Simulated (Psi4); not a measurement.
# CSeO (carbonyl selenide) at B3LYP/6-31G(d) (Cartesian functions)

What is the vertical singlet–triplet gap of CSeO (carbonyl selenide) at B3LYP/6-31G* (Cartesian functions)? 

The results are computed with Psi4 1.11.

1 further run of the same task is left out (set aside as unsound or not needed).

**The experiment to reproduce.**

NIST CCCBDB quotes, for the gas: dipole moment 0.75 D.

How close the calculation comes is told below.

**1. Starting point**

CSeO has 3 atoms, charge 0, and is taken as a singlet. As SMILES, `O=C=[Se]`. The coordinates come from a PBE0-D4/def2-TZVP relaxation.

Bond lengths: O1–C2 1.149 Å, C2–Se3 1.707 Å. Angles: O1–C2–Se3 180.0°.

**2. Energy and gradient at B3LYP/6-31G(d) (Cartesian functions)**

Contents of job.json:

```json
{
 "schema_name": "qcschema_input",
 "schema_version": 1,
 "molecule": {
  "schema_name": "qcschema_molecule",
  "schema_version": 2,
  "symbols": ["O", "C", "Se"],
  "geometry": [-1.54949983, 1.88012632, -0.6548279, -0.21565555, 0.26168927, -0.09114149, 1.76517428, -2.14179669, 0.74596939],
  "molecular_charge": 0,
  "molecular_multiplicity": 1,
  "fix_symmetry": "c1"
 },
 "driver": "gradient",
 "model": {
  "method": "b3lyp",
  "basis": "6-31G*"
 },
 "keywords": {
  "reference": "rks",
  "puream": false,
  "e_convergence": 1e-09,
  "d_convergence": 1e-08,
  "scf_type": "pk",
  "dft_radial_points": 99,
  "dft_spherical_points": 590,
  "scf_properties": ["MULLIKEN_CHARGES", "LOWDIN_CHARGES", "DIPOLE"]
 }
}
```

The run is started by

```sh
$ psi4 --qcschema job.json -n 1 --memory 1600MB
```

stdout:

```text
[...]
  Running in c1 symmetry.
[...]
  Nuclear repulsion =  135.757233535080303
[...]
  Multiplicity = 1
[...]
  Nalpha       = 24
  Nbeta        = 24
[...]
    Number of basis functions: 65
[...]
   @RKS iter   1: -2513.86250702556435   -1.92133e+00   3.58964e-02 ADIIS/DIIS
[...]
   @RKS iter  11: -2514.63408641167507   -7.13953e-11   9.53363e-09 DIIS
[...]
  @RKS Final Energy: -2514.63408641167507
   => Energetics <=
    Nuclear Repulsion Energy =            135.7572335350803030
    One-Electron Energy =               -3766.4139343675242344
    Two-Electron Energy =                1197.3664212810942900
    DFT Exchange-Correlation Energy =     -81.3438068603251594
    Empirical Dispersion Energy =           0.0000000000000000
    VV10 Nonlocal Energy =                  0.0000000000000000
    Total Energy =                      -2514.6340864116750708
[...]
 Multipole Moments:
 ------------------------------------------------------------------------------------
     Multipole            Electronic (a.u.)      Nuclear  (a.u.)        Total (a.u.)
 ------------------------------------------------------------------------------------
 L = 1.  Multiply by 2.5417464519 to convert [e a0] to [Debye]
 Dipole X            :         -0.0000202            0.0000204            0.0000002
 Dipole Y            :         -0.0000033            0.0000033            0.0000000
 Dipole Z            :         -7.1120757            6.9137847           -0.1982910
 Magnitude           :                                                    0.1982910
[...]
  Mulliken Charges: (a.u.)
   Center  Symbol    Alpha    Beta     Spin     Total
       1     O     4.13256  4.13256  0.00000 -0.26513
       2     C     2.81469  2.81469  0.00000  0.37063
       3    SE    17.05275 17.05275  0.00000 -0.10550
   Total alpha = 24.00000, Total beta = 24.00000, Total charge =  0.00000
  Lowdin Charges: (a.u.)
   Center  Symbol    Alpha    Beta     Spin     Total
       1     O     4.03436  4.03436  0.00000 -0.06872
       2     C     2.95945  2.95945  0.00000  0.08110
       3    SE    17.00619 17.00619  0.00000 -0.01238
[...]
  -Total Gradient:
     Atom            X                  Y                   Z
    ------   -----------------  -----------------  -----------------
       1       -0.000000248730    -0.000000040706    -0.029659161137
       2        0.000000366302     0.000000059947     0.017387084186
       3       -0.000000117484    -0.000000019226     0.012272076308
[...]
```

The result, in JSON:

```text
{
 "driver": "gradient",
 "model": {
  "method": "b3lyp",
  "basis": "6-31G*"
 },
 "success": true,
 "return_result": [-2.487302964931821e-07, -4.0706047799589824e-08, -0.02965916113677569, 3.6630232203429313e-07, 5.994731821624991e-08, 0.017387084186088864, -1.1748384905608661e-07, -1.9226413981315812e-08, 0.012272076307755897],
 "properties": {
  "calcinfo_nbasis": 65,
  "calcinfo_nmo": 65,
  "calcinfo_nalpha": 24,
  "calcinfo_nbeta": 24,
  "calcinfo_natom": 3,
  "nuclear_repulsion_energy": 135.7572335350803,
  "return_energy": -2514.634086411675,
  "return_gradient": [-2.487302964931821e-07, -4.0706047799589824e-08, -0.02965916113677569, 3.6630232203429313e-07, 5.994731821624991e-08, 0.017387084186088864, -1.1748384905608661e-07, -1.9226413981315812e-08, 0.012272076307755897],
  "scf_one_electron_energy": -3766.4139343675242,
  "scf_two_electron_energy": 1197.3664212810943,
  "scf_xc_energy": -81.34380686032516,
  "scf_dipole_moment": [1.949891852824608e-07, 3.1910702230315595e-08, -0.1982910291717932],
  "scf_total_energy": -2514.634086411675,
  "scf_total_gradient": [-2.487302964931821e-07, -4.0706047799589824e-08, -0.02965916113677569, 3.6630232203429313e-07, 5.994731821624991e-08, 0.017387084186088864, -1.1748384905608661e-07, -1.9226413981315812e-08, 0.012272076307755897],
  "scf_iterations": 11
 }
}
```

Run time: 5.1 s. Hardware: 1 thread of Intel Xeon 6975P-C (Granite Rapids), shared host; peak memory 0.49 GiB.

**3. The triplet**

Contents of input.in:

```
memory 1.6 GB

molecule geom {
  0 3
  O     -0.819960     0.994920    -0.346520
  C     -0.114120     0.138480    -0.048230
  Se     0.934090    -1.133390     0.394750
  symmetry c1
}

set {
  basis 6-31G*
  reference uks
  puream false
  e_convergence 1e-09
  d_convergence 1e-08
  scf_type pk
  dft_radial_points 99
  dft_spherical_points 590
  maxiter 100
}

e, wfn = gradient("b3lyp", return_wfn=True)
oeprop(wfn, "DIPOLE", "LOWDIN_CHARGES", "QUADRUPOLE")
print_variables()
```

The run is started by

```sh
$ psi4 -n 1 input.in input.out
```

input.out (excerpt; [...] marks lines left out):

```text
[...]
  Running in c1 symmetry.
[...]
  Nuclear repulsion =  135.757233553286994
[...]
  Multiplicity = 3
[...]
  Nalpha       = 25
  Nbeta        = 23
[...]
    Number of basis functions: 65
[...]
   @UKS iter   1: -2513.77527672221004   -1.83410e+00   3.49664e-02 ADIIS/DIIS
[...]
   @UKS iter  15: -2514.46240490590117   -1.36424e-12   5.08651e-09 DIIS
[...]
   @S^2 Observed:                2.004557936E+00
[...]
  @UKS Final Energy: -2514.46240490590117
   => Energetics <=
    Nuclear Repulsion Energy =            135.7572335532869943
    One-Electron Energy =               -3765.7210912119226123
    Two-Electron Energy =                1196.8936014170244562
    DFT Exchange-Correlation Energy =     -81.3921486642899055
    Empirical Dispersion Energy =           0.0000000000000000
    VV10 Nonlocal Energy =                  0.0000000000000000
    Total Energy =                      -2514.4624049059011668
[...]
  -Total Gradient:
     Atom            X                  Y                   Z
    ------   -----------------  -----------------  -----------------
       1        0.000000436692     0.000000617423    -0.137752730040
       2       -0.000001009435    -0.000001078813     0.069588967219
       3        0.000000572835     0.000000461406     0.068163849580
[...]
 Multipole Moments:
 ------------------------------------------------------------------------------------
     Multipole            Electronic (a.u.)      Nuclear  (a.u.)        Total (a.u.)
 ------------------------------------------------------------------------------------
 L = 1.  Multiply by 2.5417464519 to convert [e a0] to [Debye]
 Dipole X            :         -0.0000232            0.0000204           -0.0000027
 Dipole Y            :         -0.0000046            0.0000033           -0.0000013
 Dipole Z            :         -7.7353794            6.9137847           -0.8215947
 Magnitude           :                                                    0.8215947
 L = 2.  Multiply by 1.3450342976 to convert [e a0^2] to [Debye ang]
 Quadrupole XX       :        -20.7996169            0.0000000          -20.7996169
 Quadrupole XY       :          0.4002328            0.0000000            0.4002328
[...]
```

It took 7.5 s on 1 thread of Intel Xeon 6975P-C (Granite Rapids), shared host; peak memory 0.5 GiB.

**4. Outcome**

Level: B3LYP/6-31G* (Cartesian functions).

| quantity | value |
| --- | --- |
| singlet: total energy | -2514.63409 Eh |
| singlet: dipole moment | 0.50 D |
| singlet: HOMO energy | -7.70 eV |
| singlet: LUMO energy | -1.01 eV |
| singlet: HOMO–LUMO gap | 6.69 eV |
| singlet: largest force on an atom | 1.525 eV/Å |
| triplet: total energy | -2514.46240 Eh |
| triplet: dipole moment | 2.09 D |
| triplet: HOMO energy (highest over α and β) | -2.97 eV |
| triplet: ⟨S²⟩ | 2.005 |
| triplet: largest force on an atom | 7.084 eV/Å |
| vertical energy of the triplet above the singlet | 4.672 eV |

At this shape the triplet lies 4.67 eV (108 kcal/mol) above the singlet. The largest force (singlet) is 1.53 eV/Å: the shape isn't a stationary point for this species at this level. At B3LYP/6-31G*: Experiment gives 0.75 D for the dipole moment (NIST CCCBDB), so the computed value is 0.25 D (33 %) too low.
